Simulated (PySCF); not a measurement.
# HI (hydrogen iodide) at SVWN5/def2-TZVPPD (core potential)

What is the vertical electron affinity of HI (hydrogen iodide) at SVWN5/def2-TZVPPD (core potential)? The job is set up through a Python script.

The results are computed with PySCF 2.14.0.

5 further runs of the same task are left out: 1 that didn't finish, 4 set aside as unsound or not needed. Runs told in other sessions of the task aren't counted.

**What was measured.**

From NIST CCCBDB, for the gas: dipole moment 0.45 D.

The results are compared with them further down.

### Step 1. The molecule

The species is HI (2 atoms), meant as a singlet with charge 0. SMILES: `I`. The coordinates come from a PBE0-D4/def2-TZVP relaxation.

Bond lengths: I1–H2 1.610 Å.

### Step 2. The energy at SVWN5/def2-TZVPPD (core potential)

input.xyz

```xyz
2

I     -0.683900     0.245800    -0.346200
H      0.683900    -0.245800     0.346200
```

run.py

```python
from pyscf import gto, dft

system = gto.M(
    atom='input.xyz',
    max_memory=1860,
    basis='def2-tzvppd',
    ecp={'I': 'def2-svp'},
    verbose=3,
    spin=0,
)

mf = dft.RKS(system)
mf.xc = 'svwn'
mf.grids.level = 5
mf.conv_tol = 1e-10
mf.kernel()
if not mf.converged:
    mf = mf.newton().run(mf.mo_coeff, mf.mo_occ)

etot = mf.e_tot
print(f'total energy: {etot:.8f} hartree')
```

The run is started by

```bash
$ OMP_NUM_THREADS=1 python run.py
```

What it wrote:

```text
converged SCF energy = -297.883566753387
total energy: -297.88356675 hartree
```

Run time: 2.9 s. Hardware: 1 thread of Arm Neoverse V2, shared host; peak memory 0.23 GiB.

### Step 3. The doublet anion

job.py

```python
from pyscf import gto, dft

system = gto.Mole()
system.atom = [
    ('I', (-0.683900, 0.245800, -0.346200)),
    ('H', (0.683900, -0.245800, 0.346200)),
]
system.verbose = 3
system.charge = -1
system.ecp = {'I': 'def2-svp'}
system.spin = 1
system.basis = 'def2-tzvppd'
system.max_memory = 1860
system.build()

myscf = dft.UKS(system)
myscf.xc = 'svwn'
myscf.conv_tol = 1e-10
myscf.grids.level = 5
myscf.kernel()
if not myscf.converged:
    myscf = myscf.newton().run(myscf.mo_coeff, myscf.mo_occ)

etot = myscf.e_tot
print('E = %.10f Eh' % etot)
```

The run is started by

```bash
$ OMP_NUM_THREADS=1 python job.py
```

What it wrote:

```text
converged SCF energy = -297.862810302832  <S^2> = 0.75089794  2S+1 = 2.0008977
E = -297.8628103028 Eh
```

It took 6 s on 1 thread of Arm Neoverse V2, shared host; peak memory 0.23 GiB.

### Step 4. Results

At SVWN5/def2-TZVPPD (core potential):

| quantity | value |
| --- | --- |
| singlet HI: total energy | -297.88357 Eh |
| singlet HI: dipole moment | 0.47 D |
| singlet HI: HOMO energy | -6.93 eV |
| singlet HI: LUMO energy | -1.90 eV |
| singlet HI: HOMO–LUMO gap | 5.04 eV |
| doublet anion: total energy | -297.86281 Eh |
| doublet anion: HOMO energy (highest over α and β) | 2.79 eV |
| doublet anion: LUMO energy (lowest over α and β) | 3.18 eV |
| doublet anion: ⟨S²⟩ | 0.751 |
| vertical electron affinity (to the doublet anion) | -0.565 eV |

In words: The anion lies 0.56 eV (13.0 kcal/mol) above the neutral: the electron isn't bound at this level, and such a value depends on the basis. At SVWN5/def2-TZVPPD: Experiment gives 0.45 D for the dipole moment (NIST CCCBDB), so the computed value is 0.02 D (5 %) too high. The HOMO (doublet anion) lies at positive energy, 2.79 eV, from the functional's self-interaction, a short basis or an electron that isn't bound; only total energies against the neutral tell.
